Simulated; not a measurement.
**AlGaH₅N: a spread of methods and bases**

How do the results and run time of AlGaH₅N respond when the settings are drawn wide?

Computed with an electronic-structure code, Gaussian basis. Level: the settings change from run to run.

## (1) The molecule

The structure was relaxed beforehand with PBE0-D4 in a triple-zeta def2 set.

SMILES `[NH2][GaH][AlH2]`, 8 atoms, charge 0, spin multiplicity 1.

Atoms are counted from 1 here; the program's logs count them from 0.

Bond lengths: N1–Ga2 1.824 Å, N1–H4 1.007 Å, N1–H5 1.005 Å, Ga2–Al3 2.513 Å, Ga2–H6 1.578 Å, Al3–H7 1.594 Å, Al3–H8 1.594 Å. Angles: Ga2–N1–H4 123.3°, Ga2–N1–H5 125.2°, H4–N1–H5 111.5°, N1–Ga2–Al3 120.2°, N1–Ga2–H6 111.8°, Al3–Ga2–H6 128.1°, Ga2–Al3–H7 121.7°, Ga2–Al3–H8 121.7°, H7–Al3–H8 116.6°.

## (2) wB97X-V/def2-TZVPP

Options: charge -1, multiplicity 2.

Input file in.yaml:

```yaml
crystal:
  periodic: [false, false, false]
  atoms:
    - {symbol: N, position_ang: [-1.818606, 0.096295, 0.265210]}
    - {symbol: Ga, position_ang: [-0.162025, 0.809764, -0.005627]}
    - {symbol: Al, position_ang: [1.836408, -0.694625, -0.246015]}
    - {symbol: H, position_ang: [-2.650129, 0.654360, 0.368251]}
    - {symbol: H, position_ang: [-2.022791, -0.886005, 0.330807]}
    - {symbol: H, position_ang: [-0.205345, 2.385962, -0.056778]}
    - {symbol: H, position_ang: [2.711396, -1.130993, 1.012272]}
    - {symbol: H, position_ang: [2.311092, -1.234768, -1.668121]}
basis:
  gaussian: {orbitals: def2-TZVPP}
total_charge: -1
magnetization: {spin_polarized: true, initial_magnetization: 1}
hamiltonian: {xc: {name: wB97X-V}}
output: {forces: true}
```

Started as:

```sh
$ dft run in.yaml --threads 2 --pin off --events-out ev --progress --plain --max-ram 4352MiB
```

Standard output (excerpt; [...] marks lines left out):

```text
Functional definition: wB97X-V
  name "wB97X-V"
  cite "Mardirossian & Head-Gordon, Phys. Chem. Chem. Phys. 16, 9904 (2014) doi:10.1039/C3CP54374A"
  cite "Becke, J. Chem. Phys. 107, 8554 (1997) doi:10.1063/1.475007"
  cite "Vydrov & Van Voorhis, J. Chem. Phys. 133, 244103 (2010) doi:10.1063/1.3521275"
[...]
      + integral(e_c_pw_opposite_spin*poly(b97_u_opposite, cos0, cos1)) + vv10(b, c)
1141 factors; their error is unknown
279 factors; integrals over basis functions are off by at most 1.1e-5 eV
[...]
mean field -60541.08667121 eV, -2224.8438989446 hartree, gradient 3.4e-5 eV, S^2 0.754126; 2 other end points of the search recorded, 0 dependent functions left out
[...]
reference -60541.08667036 eV, -2224.8438989134 hartree; 29, 28 occupied and 162, 163 virtual orbitals, 1141 factors
Total energy: -60541.08667036 eV, -2224.8438989134 hartree
Atom 0 at    -1.818606     0.096295     0.265210 Å, force    -0.804748     0.275027     0.108009 eV/Å
Atom 1 at    -0.162025     0.809764    -0.005627 Å, force     1.348799    -0.608276    -0.177407 eV/Å
Atom 2 at     1.836408    -0.694625    -0.246015 Å, force    -0.326325     0.111361     0.043561 eV/Å
Atom 3 at    -2.650129     0.654360     0.368251 Å, force    -0.182658    -0.019075     0.026788 eV/Å
Atom 4 at    -2.022791    -0.886005     0.330807 Å, force     0.146842    -0.079686    -0.018138 eV/Å
Atom 5 at    -0.205345     2.385962    -0.056778 Å, force    -0.419294     0.408446     0.048696 eV/Å
Atom 6 at     2.711396    -1.130993     1.012272 Å, force     0.155101    -0.033807     0.222186 eV/Å
Atom 7 at     2.311092    -1.234768    -1.668121 Å, force     0.082283    -0.053990    -0.253695 eV/Å
Dipole moment:    -1.365940     0.611962     0.179511 e Å
```

Run time: 26 s. Hardware: 2 threads of Arm Neoverse V1, shared host; peak memory 0.75 GiB.

Largest force 1.490 eV/Å, ⟨S²⟩ 0.754.

## (3) r2SCANh/def2-TZVPP

This run has charge +1, multiplicity 2, a point charge of 1.00 e beside it, the search for lower states set to light.

Edit in.yaml of step 2 so:

```diff
@@ -12,6 +12,7 @@
 basis:
-  gaussian: {orbitals: def2-TZVPP}
-total_charge: -1
+  gaussian: {orbitals: def2-TZVPP, point_charges: [{charge: 1.00, position_ang: [7.471, 0.800, 0.755]}]}
+total_charge: 1
 magnetization: {spin_polarized: true, initial_magnetization: 1}
-hamiltonian: {xc: {name: wB97X-V}}
+hamiltonian: {xc: {name: r2SCANh}}
+scf: {lower_state_search: light}
 output: {forces: true}
```

The command is unchanged.

Standard output (excerpt; [...] marks lines left out):

```text
Functional definition: r2SCANh
  name "r2SCANh"
  cite "Bursch, Neugebauer, Ehlert & Grimme, J. Chem. Phys. 156, 134105 (2022) doi:10.1063/5.0086040"
  cite "Furness, Kaplan, Ning, Perdew & Sun, J. Phys. Chem. Lett. 11, 8208 (2020) doi:10.1021/acs.jpclett.0c02405"
  cite "Furness, Kaplan, Ning, Perdew & Sun, J. Phys. Chem. Lett. 11, 9248 (2020) doi:10.1021/acs.jpclett.0c03077"
  parent r2scan
[...]
1110 factors; their error is unknown
[...]
mean field -60533.93354248 eV, -2224.5810263125 hartree, gradient 2.2e-5 eV, S^2 0.777722; 4 other end points of the search recorded, 0 dependent functions left out
[...]
reference -60533.93355930 eV, -2224.5810269305 hartree; 28, 27 occupied and 163, 164 virtual orbitals, 1110 factors
Total energy: -60533.93355930 eV, -2224.5810269305 hartree
Atom 0 at    -1.818606     0.096295     0.265210 Å, force    -0.262643    -0.522641    -0.431355 eV/Å
Atom 1 at    -0.162025     0.809764    -0.005627 Å, force    -0.162575     1.082018     0.087231 eV/Å
Atom 2 at     1.836408    -0.694625    -0.246015 Å, force     1.046525    -0.979995     0.245292 eV/Å
Atom 3 at    -2.650129     0.654360     0.368251 Å, force    -0.192557     0.214514     0.707341 eV/Å
Atom 4 at    -2.022791    -0.886005     0.330807 Å, force    -0.270681    -0.263283    -0.252613 eV/Å
Atom 5 at    -0.205345     2.385962    -0.056778 Å, force     0.248692    -0.217490    -0.322841 eV/Å
Atom 6 at     2.711396    -1.130993     1.012272 Å, force    -0.264949     0.337499    -0.024117 eV/Å
Atom 7 at     2.311092    -1.234768    -1.668121 Å, force    -0.391694     0.330046    -0.054600 eV/Å
Dipole moment:    -0.520949    -0.231616    -0.028764 e Å
```

Run time: 37 s. Hardware: 2 threads of Arm Neoverse V1, shared host; peak memory 0.64 GiB.

Largest force 1.455 eV/Å, ⟨S²⟩ 0.778.

## (4) BHLYP/def2-TZVPP

Options: coordinates scaled by 0.96, a grid of angular degree 23, D3(BJ) dispersion.

Input file in.yaml:

```yaml
crystal:
  periodic: [false, false, false]
  atoms:
    - {symbol: N, position_ang: [-1.745862, 0.092444, 0.254602]}
    - {symbol: Ga, position_ang: [-0.155544, 0.777373, -0.005402]}
    - {symbol: Al, position_ang: [1.762952, -0.666840, -0.236174]}
    - {symbol: H, position_ang: [-2.544124, 0.628186, 0.353521]}
    - {symbol: H, position_ang: [-1.941879, -0.850565, 0.317575]}
    - {symbol: H, position_ang: [-0.197131, 2.290524, -0.054507]}
    - {symbol: H, position_ang: [2.602940, -1.085753, 0.971781]}
    - {symbol: H, position_ang: [2.218648, -1.185378, -1.601396]}
basis:
  gaussian: {orbitals: def2-TZVPP, final_grid: {core_spheres: 8, valence_spheres: 7, degree: 23}}
hamiltonian: {xc: {name: BHLYP}, dispersion: d3bj}
```

Launched as before.

Standard output:

```text
Functional definition: BHLYP
  name "BHLYP"
  cite "Becke, J. Chem. Phys. 98, 1372 (1993) doi:10.1063/1.464304"
  cite "Becke, Phys. Rev. A 38, 3098 (1988) doi:10.1103/PhysRevA.38.3098"
  cite "Lee, Yang & Parr, Phys. Rev. B 37, 785 (1988) doi:10.1103/PhysRevB.37.785"
  parameter a = 0.5
  exchange = (1 - a)*b88_x + a*exact_x
  correlation = lyp_c
1222 factors; their error is unknown
mean field evaluation 1: about -60538.8351 eV, gradient 5.8e1 eV
mean field evaluation 2: about -60531.8574 eV, gradient 7.6e1 eV
mean field evaluation 4: about -60544.9850 eV, gradient 8.3e-1 eV
mean field evaluation 8: about -60544.9861 eV, gradient 3.7e-2 eV
mean field evaluation 16: about -60545.4037 eV, gradient 3.9e-5 eV
mean field -60545.40369865 eV, -2225.0025467768 hartree, gradient 3.9e-5 eV, S^2 0.000000; 0 other end points of the search recorded, 0 dependent functions left out
reference -60545.40391105 eV, -2225.0025545825 hartree; 28, 28 occupied and 163, 163 virtual orbitals, 1222 factors
Total energy: -60545.60810507 eV, -2225.0100585741 hartree
```

Run time: 2.1 s. Hardware: 2 threads of Arm Neoverse V1, shared host; peak memory 0.31 GiB.

## (5) wB97X-V/def2-mTZVP

This run has coordinates scaled by 0.96, relativity set to none.

Edit in.yaml of step 4 so:

```diff
@@ -12,3 +12,4 @@
 basis:
-  gaussian: {orbitals: def2-TZVPP, final_grid: {core_spheres: 8, valence_spheres: 7, degree: 23}}
-hamiltonian: {xc: {name: BHLYP}, dispersion: d3bj}
+  gaussian: {orbitals: def2-mTZVP}
+hamiltonian: {xc: {name: wB97X-V}, pseudopotentials: {relativity: none}}
+output: {forces: true}
```

The command is unchanged.

Standard output (excerpt; [...] marks lines left out):

```text
Functional definition: wB97X-V
  name "wB97X-V"
  cite "Mardirossian & Head-Gordon, Phys. Chem. Chem. Phys. 16, 9904 (2014) doi:10.1039/C3CP54374A"
  cite "Becke, J. Chem. Phys. 107, 8554 (1997) doi:10.1063/1.475007"
  cite "Vydrov & Van Voorhis, J. Chem. Phys. 133, 244103 (2010) doi:10.1063/1.3521275"
[...]
      + integral(e_c_pw_opposite_spin*poly(b97_u_opposite, cos0, cos1)) + vv10(b, c)
859 factors; integrals over basis functions are off by at most 1.2e-3 eV
261 factors; integrals over basis functions are off by at most 6.4e-6 eV
[...]
mean field -60539.98925947 eV, -2224.8035698071 hartree, gradient 6.1e-5 eV, S^2 0.000000; 0 other end points of the search recorded, 0 dependent functions left out
[...]
reference -60539.98925716 eV, -2224.8035697221 hartree; 28, 28 occupied and 64, 64 virtual orbitals, 859 factors
Total energy: -60539.98925716 eV, -2224.8035697221 hartree
Atom 0 at    -1.745862     0.092444     0.254602 Å, force     0.387624     0.158120    -0.063054 eV/Å
Atom 1 at    -0.155544     0.777373    -0.005402 Å, force     1.342456     0.317172    -0.210257 eV/Å
Atom 2 at     1.762952    -0.666840    -0.236174 Å, force    -0.132121     0.147522     0.013297 eV/Å
Atom 3 at    -2.544124     0.628186     0.353521 Å, force    -1.945387     1.283487     0.241450 eV/Å
Atom 4 at    -1.941879    -0.850565     0.317575 Å, force    -0.506264    -2.308924     0.158391 eV/Å
Atom 5 at    -0.197131     2.290524    -0.054507 Å, force    -0.004655     1.047901    -0.037293 eV/Å
Atom 6 at     2.602940    -1.085753     0.971781 Å, force     0.552295    -0.290909     0.772171 eV/Å
Atom 7 at     2.218648    -1.185378    -1.601396 Å, force     0.306051    -0.354369    -0.874703 eV/Å
Dipole moment:    -0.228022    -0.114433     0.037941 e Å
```

It took 8 s on 2 threads of Arm Neoverse V1, shared host; peak memory 0.25 GiB.

Largest force 2.369 eV/Å, dipole 1.24 D.

## (6) wB97M-V/def2-TZVPP

Options: atoms shaken by 0.08 Å.

Input file in.yaml:

```yaml
crystal:
  periodic: [false, false, false]
  atoms:
    - {symbol: N, position_ang: [-1.809019, 0.145973, 0.385201]}
    - {symbol: Ga, position_ang: [-0.178308, 0.892529, -0.067200]}
    - {symbol: Al, position_ang: [1.826756, -0.673245, -0.421169]}
    - {symbol: H, position_ang: [-2.611688, 0.805303, 0.280273]}
    - {symbol: H, position_ang: [-2.036704, -1.008610, 0.431401]}
    - {symbol: H, position_ang: [-0.122538, 2.256889, -0.144559]}
    - {symbol: H, position_ang: [2.653875, -1.170158, 0.867312]}
    - {symbol: H, position_ang: [2.248667, -1.269311, -1.696231]}
basis:
  gaussian: {orbitals: def2-TZVPP}
hamiltonian: {xc: {name: wB97M-V}}
output: {forces: true}
```

The command is unchanged.

Standard output (excerpt; [...] marks lines left out):

```text
Functional definition: wB97M-V
  name "wB97M-V"
  cite "Mardirossian & Head-Gordon, J. Chem. Phys. 144, 214110 (2016) doi:10.1063/1.4952647"
  cite "Becke, J. Chem. Phys. 107, 8554 (1997) doi:10.1063/1.475007"
  cite "Vydrov & Van Voorhis, J. Chem. Phys. 133, 244103 (2010) doi:10.1063/1.3521275"
  # Of w^i u^j: cxij and so on, Table III.
[...]
  gx(w, u) = 1 - cx + cx01*u + cx10*w
  gss(w, u) = css00 + css04*u^4 + css10*w + css20*w^2 + css43*w^4*u^3
  gos(w, u) = cos00 + cos10*w + (cos20 + cos21*u)*w^2 + (cos60 + cos61*u)*w^6
[...]
      + integral(e_c_pw_mod_opposite_spin*gos(b97_w_opposite, b97_u_opposite)) + vv10(b, c)
1125 factors; their error is unknown
279 factors; integrals over basis functions are off by at most 9.5e-6 eV
[...]
mean field -60541.83292400 eV, -2224.8713232287 hartree, gradient 7.1e-5 eV, S^2 0.000000; 0 other end points of the search recorded, 0 dependent functions left out
[...]
reference -60541.83298233 eV, -2224.8713253722 hartree; 28, 28 occupied and 163, 163 virtual orbitals, 1125 factors
Total energy: -60541.83298233 eV, -2224.8713253722 hartree
Atom 0 at    -1.809019     0.145973     0.385201 Å, force    -0.969819    -2.886939    -0.147651 eV/Å
Atom 1 at    -0.178308     0.892529    -0.067200 Å, force     0.277868    -4.891834     0.181845 eV/Å
Atom 2 at     1.826756    -0.673245    -0.421169 Å, force    -0.785511     0.677817     2.068839 eV/Å
Atom 3 at    -2.611688     0.805303     0.280273 Å, force     0.620595    -1.586449     0.327251 eV/Å
Atom 4 at    -2.036704    -1.008610     0.431401 Å, force     0.532620     4.912349    -0.295305 eV/Å
Atom 5 at    -0.122538     2.256889    -0.144559 Å, force    -0.096101     4.292429    -0.221406 eV/Å
Atom 6 at     2.653875    -1.170158     0.867312 Å, force    -0.099660     0.137277    -0.239790 eV/Å
Atom 7 at     2.248667    -1.269311    -1.696231 Å, force     0.520009    -0.654650    -1.673782 eV/Å
Dipole moment:    -0.194884     0.052794    -0.127555 e Å
```

It took 14 s on 2 threads of Arm Neoverse V1, shared host; peak memory 0.56 GiB.

Largest force 4.950 eV/Å, dipole 1.15 D.

[end of part 1 of 2]
